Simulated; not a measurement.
# Ge2H6O2: a spread of methods and bases

How do the results and run time of Ge2H6O2 respond when the settings are drawn wide?

The runs use an electronic-structure code, Gaussian basis; the settings change from run to run.

**1. The molecule**

An earlier PBE0-D4 in a triple-zeta def2 set relaxation fixed the geometry.

10 atoms, charge 0, spin multiplicity 1.

Atoms are counted from 1 here; the program's logs count them from 0.

Bond lengths: O1–Ge2 1.791 Å, O1–H5 0.960 Å, Ge2–Ge3 2.444 Å, Ge2–H6 1.534 Å, Ge2–H7 1.547 Å, Ge3–O4 1.791 Å, Ge3–H8 1.534 Å, Ge3–H9 1.547 Å, O4–H10 0.960 Å. Angles: Ge2–O1–H5 112.5°, O1–Ge2–Ge3 109.9°, O1–Ge2–H6 103.9°, O1–Ge2–H7 109.4°, Ge3–Ge2–H6 113.2°, Ge3–Ge2–H7 110.2°, H6–Ge2–H7 110.0°, Ge2–Ge3–O4 109.9°, Ge2–Ge3–H8 113.2°, Ge2–Ge3–H9 110.2°, O4–Ge3–H8 103.9°, O4–Ge3–H9 109.4°, H8–Ge3–H9 110.0°, Ge3–O4–H10 112.5°.

**2. B3LYP/6-31G***

Set apart from the defaults: D3(BJ) dispersion.

File in.yaml:

```yaml
crystal:
  periodic: [false, false, false]
  atoms:
    - {symbol: O, position_ang: [-0.309256, 2.454965, -0.006439]}
    - {symbol: Ge, position_ang: [0.600728, 0.984126, 0.456680]}
    - {symbol: Ge, position_ang: [-0.721451, -1.006356, -0.054168]}
    - {symbol: O, position_ang: [0.308544, -2.466661, 0.057762]}
    - {symbol: H, position_ang: [-0.425020, 2.532119, -0.955905]}
    - {symbol: H, position_ang: [0.860048, 1.168481, 1.957793]}
    - {symbol: H, position_ang: [1.943459, 0.946350, -0.311292]}
    - {symbol: H, position_ang: [-1.840548, -1.265747, 0.963144]}
    - {symbol: H, position_ang: [-1.315383, -0.903235, -1.479215]}
    - {symbol: H, position_ang: [0.981881, -2.495141, -0.625359]}
basis:
  gaussian: {orbitals: "6-31G*"}
hamiltonian: {xc: {name: B3LYP}, dispersion: d3bj}
output: {forces: true}
```

Run with:

```bash
$ dft run in.yaml --threads 4 --pin off --events-out ev --progress --plain --max-ram 10444MiB
```

The log of the run:

```text
Functional definition: B3LYP
  name "B3LYP"
  cite "Stephens, Devlin, Chabalowski & Frisch, J. Phys. Chem. 98, 11623 (1994) doi:10.1021/j100096a001"
  cite "Becke, Phys. Rev. A 38, 3098 (1988) doi:10.1103/PhysRevA.38.3098"
  cite "Lee, Yang & Parr, Phys. Rev. B 37, 785 (1988) doi:10.1103/PhysRevB.37.785"
  cite "Vosko, Wilk & Nusair, Can. J. Phys. 58, 1200 (1980) doi:10.1139/p80-159"
  parameter a0 = 0.2
  parameter ax = 0.72
  parameter ac = 0.81
  exchange = (1 - a0 - ax)*slater_x + ax*b88_x + a0*exact_x
  correlation = (1 - ac)*vwn_rpa_c + ac*lyp_c
1062 factors; integrals over basis functions are off by at most 6.0e-4 eV
mean field evaluation 1: about -117207.1338 eV, gradient 7.3e1 eV
mean field evaluation 2: about -117177.2299 eV, gradient 1.4e2 eV
mean field evaluation 4: about -117215.9123 eV, gradient 2.3e0 eV
mean field evaluation 8: about -117216.0107 eV, gradient 1.5e-1 eV
mean field evaluation 16: about -117216.0108 eV, gradient 4.4e-5 eV
mean field -117216.01077970 eV, -4307.6089442881 hartree, gradient 4.4e-5 eV, S^2 0.000000; 0 other end points of the search recorded, 0 dependent functions left out
the calculation of the forces begins
reference -117216.01106147 eV, -4307.6089546431 hartree; 43, 43 occupied and 69, 69 virtual orbitals, 1062 factors
Total energy: -117216.35839876 eV, -4307.6217190530 hartree
Atom 0 at    -0.309256     2.454965    -0.006439 Å, force    -0.206586     0.421475     0.424451 eV/Å
Atom 1 at     0.600728     0.984126     0.456680 Å, force     0.089610    -0.245294    -0.006845 eV/Å
Atom 2 at    -0.721451    -1.006356    -0.054168 Å, force    -0.071033     0.247060    -0.046724 eV/Å
Atom 3 at     0.308544    -2.466661     0.057762 Å, force    -0.088151    -0.447371     0.438823 eV/Å
Atom 4 at    -0.425020     2.532119    -0.955905 Å, force    -0.026679    -0.023840    -0.466129 eV/Å
Atom 5 at     0.860048     1.168481     1.957793 Å, force     0.031394     0.025150     0.129292 eV/Å
Atom 6 at     1.943459     0.946350    -0.311292 Å, force     0.170768    -0.022777    -0.056353 eV/Å
Atom 7 at    -1.840548    -1.265747     0.963144 Å, force    -0.103504    -0.031605     0.081314 eV/Å
Atom 8 at    -1.315383    -0.903235    -1.479215 Å, force    -0.101117     0.028830    -0.147448 eV/Å
Atom 9 at     0.981881    -2.495141    -0.625359 Å, force     0.305298     0.048371    -0.350379 eV/Å
Dipole moment:     0.155532     0.013536    -0.455570 e Å
```

It took 2 s on 4 threads of AMD EPYC 7B13, shared host; peak memory 0.28 GiB.

Largest force 0.633 eV/Å, dipole 2.31 D.

**3. r2SCAN/x2c-TZVPPall**

Options: D3(BJ) with three-body dispersion, the search for lower states set to off.

in.yaml, as its differences from that of step 2:

```diff
@@ -14,4 +14,5 @@
 basis:
-  gaussian: {orbitals: "6-31G*"}
-hamiltonian: {xc: {name: B3LYP}, dispersion: d3bj}
+  gaussian: {orbitals: x2c-TZVPPall}
+hamiltonian: {xc: {name: r2SCAN}, dispersion: d3bjatm}
+scf: {lower_state_search: off}
 output: {forces: true}
```

The command is unchanged.

The log of the run:

```text
Functional definition: r2SCAN
  name "r2SCAN"
  cite "Furness, Kaplan, Ning, Perdew & Sun, J. Phys. Chem. Lett. 11, 8208 (2020) doi:10.1021/acs.jpclett.0c02405"
  cite "Furness, Kaplan, Ning, Perdew & Sun, J. Phys. Chem. Lett. 11, 9248 (2020) doi:10.1021/acs.jpclett.0c03077"
  parent r2scan
  parameter k0 = 0.174
  parameter k1 = 0.065
  parameter a1 = 4.9479
  exchange = r2scan_x(k0 = k0, k1 = k1, a1 = a1)
  correlation = r2scan_c
these checks for a lower state are left out or cut short: stability, starts, cluster_reference, orbital_swaps, neighbouring_geometries, increment
1416 factors; their error is unknown
mean field evaluation 1: about -118407.0063 eV, gradient 8.5e1 eV
mean field evaluation 2: about -118296.6893 eV, gradient 2.2e2 eV
mean field evaluation 4: about -118417.8539 eV, gradient 6.9e0 eV
mean field evaluation 8: about -118417.9280 eV, gradient 2.3e-1 eV
mean field evaluation 16: about -118417.9190 eV, gradient 1.9e-4 eV
mean field -118417.91902625 eV, -4351.7782576663 hartree, gradient 8.5e-6 eV, S^2 0.000000; 0 other end points of the search recorded, 0 dependent functions left out
the calculation of the forces begins
reference -118417.91903944 eV, -4351.7782581511 hartree; 43, 43 occupied and 199, 199 virtual orbitals, 1416 factors
Total energy: -118417.97250364 eV, -4351.7802229239 hartree
Relativity: scalar
Atom 0 at    -0.309256     2.454965    -0.006439 Å, force    -0.044047     0.111499     0.091125 eV/Å
Atom 1 at     0.600728     0.984126     0.456680 Å, force     0.099180    -0.213990     0.029429 eV/Å
Atom 2 at    -0.721451    -1.006356    -0.054168 Å, force    -0.100166     0.214045    -0.025571 eV/Å
Atom 3 at     0.308544    -2.466661     0.057762 Å, force    -0.018710    -0.117132     0.092825 eV/Å
Atom 4 at    -0.425020     2.532119    -0.955905 Å, force     0.014412    -0.039141    -0.059766 eV/Å
Atom 5 at     0.860048     1.168481     1.957793 Å, force    -0.033628     0.015378    -0.153916 eV/Å
Atom 6 at     1.943459     0.946350    -0.311292 Å, force    -0.104761     0.013122     0.066073 eV/Å
Atom 7 at    -1.840548    -1.265747     0.963144 Å, force     0.120827    -0.007928    -0.102113 eV/Å
Atom 8 at    -1.315383    -0.903235    -1.479215 Å, force     0.042761    -0.018561     0.115707 eV/Å
Atom 9 at     0.981881    -2.495141    -0.625359 Å, force     0.024133     0.042706    -0.053794 eV/Å
Dipole moment:     0.134893     0.011736    -0.395131 e Å
Checks for a lower state left out: stability, starts, cluster_reference, orbital_swaps, neighbouring_geometries, increment
```

Run time: 3 s. Hardware: 4 threads of AMD EPYC 7B13, shared host; peak memory 0.37 GiB.

Largest force 0.238 eV/Å, dipole 2.01 D.

**4. B97/ANO-RCC-VTZP**

This run has charge +1, multiplicity 2, density fitting with def2-universal-jkfit.

in.yaml, as its differences from that of step 3:

```diff
@@ -14,5 +14,5 @@
 basis:
-  gaussian: {orbitals: x2c-TZVPPall}
-hamiltonian: {xc: {name: r2SCAN}, dispersion: d3bjatm}
-scf: {lower_state_search: off}
-output: {forces: true}
+  gaussian: {orbitals: ANO-RCC-VTZP, fitting: {mean_field: def2-universal-jkfit}}
+total_charge: 1
+magnetization: {spin_polarized: true, initial_magnetization: 1}
+hamiltonian: {xc: {name: B97}}
```

Same command.

The log of the run:

```text
Functional definition: B97
  name "B97"
  cite "Becke, J. Chem. Phys. 107, 8554 (1997) doi:10.1063/1.475007"
  parameter cx = 0.1943
  parameter cx0 = 0.8094
  parameter cx1 = 0.5073
  parameter cx2 = 0.7481
  parameter css0 = 0.1737
  parameter css1 = 2.3487
  parameter css2 = -2.4868
  parameter cos0 = 0.9454
  parameter cos1 = 0.7471
  parameter cos2 = -4.5961
  exchange = spin_sum(e_x_unif_s*poly(b97_u_x, cx0, cx1, cx2)) + cx*exact_x
  correlation = spin_sum(e_c_pw_same_spin*poly(b97_u_same, css0, css1, css2))
      + integral(e_c_pw_opposite_spin*poly(b97_u_opposite, cos0, cos1, cos2))
794 factors; integrals over basis functions are off by at most 5.9e-1 eV
mean field evaluation 1: about -118384.1290 eV, gradient 8.0e1 eV
mean field evaluation 2: about -118198.1284 eV, gradient 1.9e2 eV
mean field evaluation 4: about -118404.9791 eV, gradient 1.1e1 eV
mean field evaluation 8: about -118405.2943 eV, gradient 2.8e-1 eV
mean field evaluation 16: about -118405.2938 eV, gradient 4.7e-4 eV
mean field -118405.29379425 eV, -4351.3142889479 hartree, gradient 3.8e-5 eV, S^2 0.756280; 0 other end points of the search recorded, 0 dependent functions left out
reference -118405.29385112 eV, -4351.3142910378 hartree; 43, 42 occupied and 187, 188 virtual orbitals, 794 factors
Total energy: -118405.29385112 eV, -4351.3142910378 hartree
Relativity: scalar
```

Run time: 16 s. Hardware: 4 threads of AMD EPYC 7B13, shared host; peak memory 0.95 GiB.

⟨S²⟩ 0.756.

**5. CAM-B3LYP/def2-mTZVPP**

This run has density fitting with cc-pVTZ-jkfit.

in.yaml, as its differences from that of step 4:

```diff
@@ -14,5 +14,4 @@
 basis:
-  gaussian: {orbitals: ANO-RCC-VTZP, fitting: {mean_field: def2-universal-jkfit}}
-total_charge: 1
-magnetization: {spin_polarized: true, initial_magnetization: 1}
-hamiltonian: {xc: {name: B97}}
+  gaussian: {orbitals: def2-mTZVPP, fitting: {mean_field: cc-pVTZ-jkfit}}
+hamiltonian: {xc: {name: CAM-B3LYP}}
+output: {forces: true}
```

Same command.

The log of the run:

```text
Functional definition: CAM-B3LYP
  name "CAM-B3LYP"
  cite "Yanai, Tew & Handy, Chem. Phys. Lett. 393, 51 (2004) doi:10.1016/j.cplett.2004.06.011"
  cite "Iikura, Tsuneda, Yanai & Hirao, J. Chem. Phys. 115, 3540 (2001) doi:10.1063/1.1383587"
  cite "Becke, Phys. Rev. A 38, 3098 (1988) doi:10.1103/PhysRevA.38.3098"
  cite "Lee, Yang & Parr, Phys. Rev. B 37, 785 (1988) doi:10.1103/PhysRevB.37.785"
  cite "Vosko, Wilk & Nusair, Can. J. Phys. 58, 1200 (1980) doi:10.1139/p80-159"
  parameter alpha = 0.19
  parameter beta = 0.46
  parameter omega = 0.33/bohr
  parameter ac = 0.81
  # Exact exchange under (alpha + beta erf(omega r))/r, Becke's under what is left of 1/r.
  exchange = (1 - alpha - beta)*b88_x + beta*b88_x_sr(omega) + alpha*exact_x + beta*exact_x_lr(omega)
  correlation = (1 - ac)*vwn5_c + ac*lyp_c
752 factors; integrals over basis functions are off by at most 1.3e-1 eV
752 factors; integrals over basis functions are off by at most 1.1e-5 eV
mean field evaluation 1: about -117227.8038 eV, gradient 7.5e1 eV
mean field evaluation 2: about -117215.6947 eV, gradient 1.1e2 eV
mean field evaluation 4: about -117236.2512 eV, gradient 1.6e0 eV
mean field evaluation 8: about -117236.2545 eV, gradient 1.7e-2 eV
mean field -117236.25445515 eV, -4308.3528856393 hartree, gradient 2.0e-5 eV, S^2 0.000000; 0 other end points of the search recorded, 0 dependent functions left out
the calculation of the forces begins
reference -117236.25458574 eV, -4308.3528904383 hartree; 43, 43 occupied and 107, 107 virtual orbitals, 752 factors
Total energy: -117236.25458574 eV, -4308.3528904383 hartree
Atom 0 at    -0.309256     2.454965    -0.006439 Å, force    -0.056497     0.073153    -0.028447 eV/Å
Atom 1 at     0.600728     0.984126     0.456680 Å, force     0.264813    -0.237712     0.164400 eV/Å
Atom 2 at    -0.721451    -1.006356    -0.054168 Å, force    -0.314147     0.233552    -0.018905 eV/Å
Atom 3 at     0.308544    -2.466661     0.057762 Å, force     0.063522    -0.072705     0.008039 eV/Å
Atom 4 at    -0.425020     2.532119    -0.955905 Å, force    -0.054187     0.090978    -0.081896 eV/Å
Atom 5 at     0.860048     1.168481     1.957793 Å, force    -0.021823    -0.008629    -0.140411 eV/Å
Atom 6 at     1.943459     0.946350    -0.311292 Å, force    -0.134574     0.025505     0.083704 eV/Å
Atom 7 at    -1.840548    -1.265747     0.963144 Å, force     0.102784     0.015527    -0.097397 eV/Å
Atom 8 at    -1.315383    -0.903235    -1.479215 Å, force     0.055800    -0.032403     0.147192 eV/Å
Atom 9 at     0.981881    -2.495141    -0.625359 Å, force     0.094310    -0.087265    -0.036280 eV/Å
Dipole moment:     0.138782     0.012072    -0.406522 e Å
```

It took 2.1 s on 4 threads of AMD EPYC 7B13, shared host; peak memory 0.5 GiB.

Largest force 0.392 eV/Å, dipole 2.06 D.

**6. BLYP/def2-TZVP**

This run has multiplicity 3, atoms shaken by 0.15 Å, the search for lower states set to light.

File in.yaml:

```yaml
crystal:
  periodic: [false, false, false]
  atoms:
    - {symbol: O, position_ang: [-0.125510, 2.541022, 0.012908]}
    - {symbol: Ge, position_ang: [0.578986, 1.221007, 0.594214]}
    - {symbol: Ge, position_ang: [-0.747287, -1.210502, 0.080712]}
    - {symbol: O, position_ang: [0.705147, -2.724730, 0.083986]}
    - {symbol: H, position_ang: [-0.499303, 2.717030, -0.898988]}
    - {symbol: H, position_ang: [0.825916, 1.253663, 1.835900]}
    - {symbol: H, position_ang: [1.731004, 1.050693, -0.348134]}
    - {symbol: H, position_ang: [-1.710015, -1.170890, 0.992534]}
    - {symbol: H, position_ang: [-1.354716, -0.868527, -1.070881]}
    - {symbol: H, position_ang: [0.829782, -2.377101, -0.735761]}
basis:
  gaussian: {orbitals: def2-TZVP}
magnetization: {spin_polarized: true, initial_magnetization: 2}
hamiltonian: {xc: {name: BLYP}}
scf: {lower_state_search: light}
output: {forces: true}
```

The command is unchanged.

The log of the run:

```text
Functional definition: BLYP
  name "BLYP"
  cite "Becke, Phys. Rev. A 38, 3098 (1988) doi:10.1103/PhysRevA.38.3098"
  cite "Lee, Yang & Parr, Phys. Rev. B 37, 785 (1988) doi:10.1103/PhysRevB.37.785"
  parameter beta = 0.0042
  parameter a = 0.04918
  parameter b = 0.132
  parameter c = 0.2533
  parameter d = 0.349
  exchange = b88_x(beta = beta)
  correlation = lyp_c(a = a, b = b, c = c, d = d)
1282 factors; their error is unknown
mean field evaluation 1: about -117208.0494 eV, gradient 7.5e1 eV
mean field evaluation 2: about -116975.0432 eV, gradient 1.8e2 eV
mean field evaluation 4: about -117221.3382 eV, gradient 3.6e1 eV
mean field evaluation 8: about -117226.1721 eV, gradient 5.1e-1 eV
mean field evaluation 16: about -117226.1470 eV, gradient 5.7e-3 eV
mean field evaluation 32: about -117225.1656 eV, gradient 2.9e0 eV
mean field -117226.14700488 eV, -4307.9814436931 hartree, gradient 2.1e-5 eV, S^2 2.002816; 3 other end points of the search recorded, 0 dependent functions left out
the calculation of the forces begins
reference -117226.14738684 eV, -4307.9814577296 hartree; 44, 42 occupied and 150, 152 virtual orbitals, 1282 factors
Total energy: -117226.14738684 eV, -4307.9814577296 hartree
Atom 0 at    -0.125510     2.541022     0.012908 Å, force    -4.237203     7.026567    -3.243892 eV/Å
Atom 1 at     0.578986     1.221007     0.594214 Å, force     0.568283    -6.320761    -6.010630 eV/Å
Atom 2 at    -0.747287    -1.210502     0.080712 Å, force     6.587521    -1.396067     0.893157 eV/Å
Atom 3 at     0.705147    -2.724730     0.083986 Å, force    -1.140536    -1.652791     4.413783 eV/Å
Atom 4 at    -0.499303     2.717030    -0.898988 Å, force     0.693172    -0.461566     1.216480 eV/Å
Atom 5 at     0.825916     1.253663     1.835900 Å, force     1.576803     0.341396     8.384044 eV/Å
Atom 6 at     1.731004     1.050693    -0.348134 Å, force     0.950693    -0.591465    -0.504313 eV/Å
Atom 7 at    -1.710015    -1.170890     0.992534 Å, force    -4.234852     0.217074     4.469348 eV/Å
Atom 8 at    -1.354716    -0.868527    -1.070881 Å, force    -2.241680     1.600411    -4.841837 eV/Å
Atom 9 at     0.829782    -2.377101    -0.735761 Å, force     1.477798     1.237202    -4.776139 eV/Å
Dipole moment:    -0.091799     0.690702    -0.251548 e Å
```

Run time: 4.3 s. Hardware: 4 threads of AMD EPYC 7B13, shared host; peak memory 0.38 GiB.

Largest force 8.823 eV/Å, dipole 3.56 D, ⟨S²⟩ 2.003.

**7. rPW86-PBE/cc-pVDZ**

This run has charge -1, multiplicity 2, restricted open-shell orbitals, high accuracy.

File in.yaml:

```yaml
crystal:
  periodic: [false, false, false]
  atoms:
    - {symbol: O, position_ang: [-0.309256, 2.454965, -0.006439]}
    - {symbol: Ge, position_ang: [0.600728, 0.984126, 0.456680]}
    - {symbol: Ge, position_ang: [-0.721451, -1.006356, -0.054168]}
    - {symbol: O, position_ang: [0.308544, -2.466661, 0.057762]}
    - {symbol: H, position_ang: [-0.425020, 2.532119, -0.955905]}
    - {symbol: H, position_ang: [0.860048, 1.168481, 1.957793]}
    - {symbol: H, position_ang: [1.943459, 0.946350, -0.311292]}
    - {symbol: H, position_ang: [-1.840548, -1.265747, 0.963144]}
    - {symbol: H, position_ang: [-1.315383, -0.903235, -1.479215]}
    - {symbol: H, position_ang: [0.981881, -2.495141, -0.625359]}
basis:
  gaussian: {orbitals: cc-pVDZ}
total_charge: -1
magnetization: {spin_polarized: false, initial_magnetization: 1}
hamiltonian: {xc: {name: rPW86-PBE}}
accuracy: high
output: {forces: true}
```

Same command.

The log of the run:

```text
Functional definition: rPW86-PBE
  name "rPW86-PBE"
  cite "Murray, Lee & Langreth, J. Chem. Theory Comput. 5, 2754 (2009) doi:10.1021/ct900365q"
  cite "Perdew, Burke & Ernzerhof, Phys. Rev. Lett. 77, 3865 (1996) doi:10.1103/PhysRevLett.77.3865"
  parent pbe
  exchange = rpw86_x
  correlation = pbe_c
2567 factors; integrals over basis functions are off by at most 4.4e-9 eV
mean field evaluation 1: about -117273.9326 eV, gradient 4.7e1 eV
mean field evaluation 2: about -117273.9234 eV, gradient 4.7e1 eV
mean field evaluation 4: about -117277.5157 eV, gradient 1.4e1 eV
mean field evaluation 8: about -117278.1764 eV, gradient 1.8e-1 eV
mean field evaluation 16: about -117278.1766 eV, gradient 1.4e-4 eV
mean field evaluation 32: about -117276.9240 eV, gradient 2.4e0 eV
mean field -117278.17657018 eV, -4309.8934949510 hartree, gradient 5.0e-8 eV, S^2 0.750000; 2 other end points of the search recorded, 0 dependent functions left out
the calculation of the forces begins
reference -117278.17658532 eV, -4309.8934955073 hartree; 44, 43 occupied and 68, 69 virtual orbitals, 2567 factors
Total energy: -117278.17658532 eV, -4309.8934955073 hartree
Atom 0 at    -0.309256     2.454965    -0.006439 Å, force    -0.735986     2.280745     1.096931 eV/Å
Atom 1 at     0.600728     0.984126     0.456680 Å, force     0.208897    -2.394743     0.039705 eV/Å
Atom 2 at    -0.721451    -1.006356    -0.054168 Å, force    -0.233246     2.392691     0.031765 eV/Å
Atom 3 at     0.308544    -2.466661     0.057762 Å, force    -0.046306    -2.349178     1.194199 eV/Å
Atom 4 at    -0.425020     2.532119    -0.955905 Å, force    -0.167932    -0.137024    -1.348280 eV/Å
Atom 5 at     0.860048     1.168481     1.957793 Å, force     0.084262     0.240911     0.471585 eV/Å
Atom 6 at     1.943459     0.946350    -0.311292 Å, force     0.507361     0.256891    -0.288053 eV/Å
Atom 7 at    -1.840548    -1.265747     0.963144 Å, force    -0.350545    -0.264225     0.307843 eV/Å
Atom 8 at    -1.315383    -0.903235    -1.479215 Å, force    -0.220765    -0.231892    -0.551034 eV/Å
Atom 9 at     0.981881    -2.495141    -0.625359 Å, force     0.954261     0.205823    -0.954662 eV/Å
Dipole moment:     0.085691     0.007463    -0.251031 e Å
```

Run time: 17 s. Hardware: 4 threads of AMD EPYC 7B13, shared host; peak memory 0.76 GiB.

Largest force 2.636 eV/Å.

**8. rPW86-PBE/cc-pVTZ**

This run has atoms shaken by 0.03 Å, D3(BJ) dispersion, relativity set to scalar.

File in.yaml:

```yaml
crystal:
  periodic: [false, false, false]
  atoms:
    - {symbol: O, position_ang: [-0.303474, 2.428735, -0.040816]}
    - {symbol: Ge, position_ang: [0.599317, 0.998229, 0.440134]}
    - {symbol: Ge, position_ang: [-0.736526, -1.007176, -0.071794]}
    - {symbol: O, position_ang: [0.276729, -2.493725, 0.037273]}
    - {symbol: H, position_ang: [-0.398110, 2.484507, -0.975143]}
    - {symbol: H, position_ang: [0.838599, 1.180991, 1.966418]}
    - {symbol: H, position_ang: [1.925217, 0.956896, -0.289546]}
    - {symbol: H, position_ang: [-1.861455, -1.351129, 0.903632]}
    - {symbol: H, position_ang: [-1.370815, -0.918752, -1.443381]}
    - {symbol: H, position_ang: [1.047506, -2.484545, -0.623901]}
basis:
  gaussian: {orbitals: cc-pVTZ}
hamiltonian: {xc: {name: rPW86-PBE}, dispersion: d3bj, pseudopotentials: {relativity: scalar}}
```

Launched as before.

The log of the run:

```text
Functional definition: rPW86-PBE
  name "rPW86-PBE"
  cite "Murray, Lee & Langreth, J. Chem. Theory Comput. 5, 2754 (2009) doi:10.1021/ct900365q"
  cite "Perdew, Burke & Ernzerhof, Phys. Rev. Lett. 77, 3865 (1996) doi:10.1103/PhysRevLett.77.3865"
  parent pbe
  exchange = rpw86_x
  correlation = pbe_c
1408 factors; their error is unknown
mean field evaluation 1: about -118206.6435 eV, gradient 9.6e1 eV
mean field evaluation 2: about -118050.4678 eV, gradient 2.5e2 eV
mean field evaluation 4: about -118219.7704 eV, gradient 2.3e1 eV
mean field evaluation 8: about -118220.6861 eV, gradient 2.4e-1 eV
mean field evaluation 16: about -118220.6671 eV, gradient 9.9e-5 eV
mean field -118220.66711711 eV, -4344.5293837076 hartree, gradient 3.0e-5 eV, S^2 0.000000; 0 other end points of the search recorded, 0 dependent functions left out
reference -118220.66724393 eV, -4344.5293883682 hartree; 43, 43 occupied and 187, 187 virtual orbitals, 1408 factors
Total energy: -118220.85757298 eV, -4344.5363828317 hartree
Relativity: scalar
```

Wall time 4.4 s (4 threads of AMD EPYC 7B13, shared host); peak memory 0.38 GiB.

(Continued in part 2 of 2.)
